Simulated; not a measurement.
Crystal: LiErTlO2.

```
CELL_PARAMETERS angstrom
2.95370 -1.70951 0.00000
2.95370 1.70951 0.00000
-1.94136 0.00000 8.45572
ATOMIC_POSITIONS crystal
Tl 0.03819 0.03819 0.05917
Er 0.52219 0.52219 0.48245
O 0.90719 0.90719 0.64339
O 0.15195 0.15195 0.37243
Li 0.27334 0.27334 0.75737
```

The cell comes from a database or a generator and needn't be the stable form of this composition.

Alike in all runs: program unnamed; functional PBE; potentials or basis built-in PAW; cutoff 420 eV (not typed: the program's choice for these potentials); k mesh 9 × 9 × 3; occupations fermi-dirac, width 0.05 eV.

Starts and where they ended:

| start | free energy over the lowest (meV/atom) | net moment (μB) | site or absolute moments (μB) | gap |
| --- | --- | --- | --- | --- |
| collinear spin, ferromagnetic start of up to 3 μB | 0.0 | 2.83 | Tl -0.01; Er +2.77; O +0.02; Li -0.00 | none (metal or under the smearing width) |
| no spin polarisation | 371.9 | - | - | none (metal or under the smearing width) |
| collinear spin, random start of up to 2.46 μB | 0.0 | -2.83 | Tl +0.01; Er -2.77; O -0.02; Li +0.00 | none (metal or under the smearing width) |

Allowing spin polarisation gains 372 meV/atom. A still lower state may exist.

Caveats: without U or exact exchange the f levels are misplaced, which can shift volumes; the magnetic or orbital state may not be the lowest (some runs).

Timing: 3 timed runs behind this (PBE single point; inputs of 5 atoms) needed 23 s to 5.6 min of wall time each, on 2 threads of Arm Neoverse V1. Launch command: `dft run input.yaml --threads 2 --pin off --max-ram 5632MiB --backend cpu --events-out ev --progress --plain --runs-dir out`. The hosts were shared with other jobs. The program was a development build.
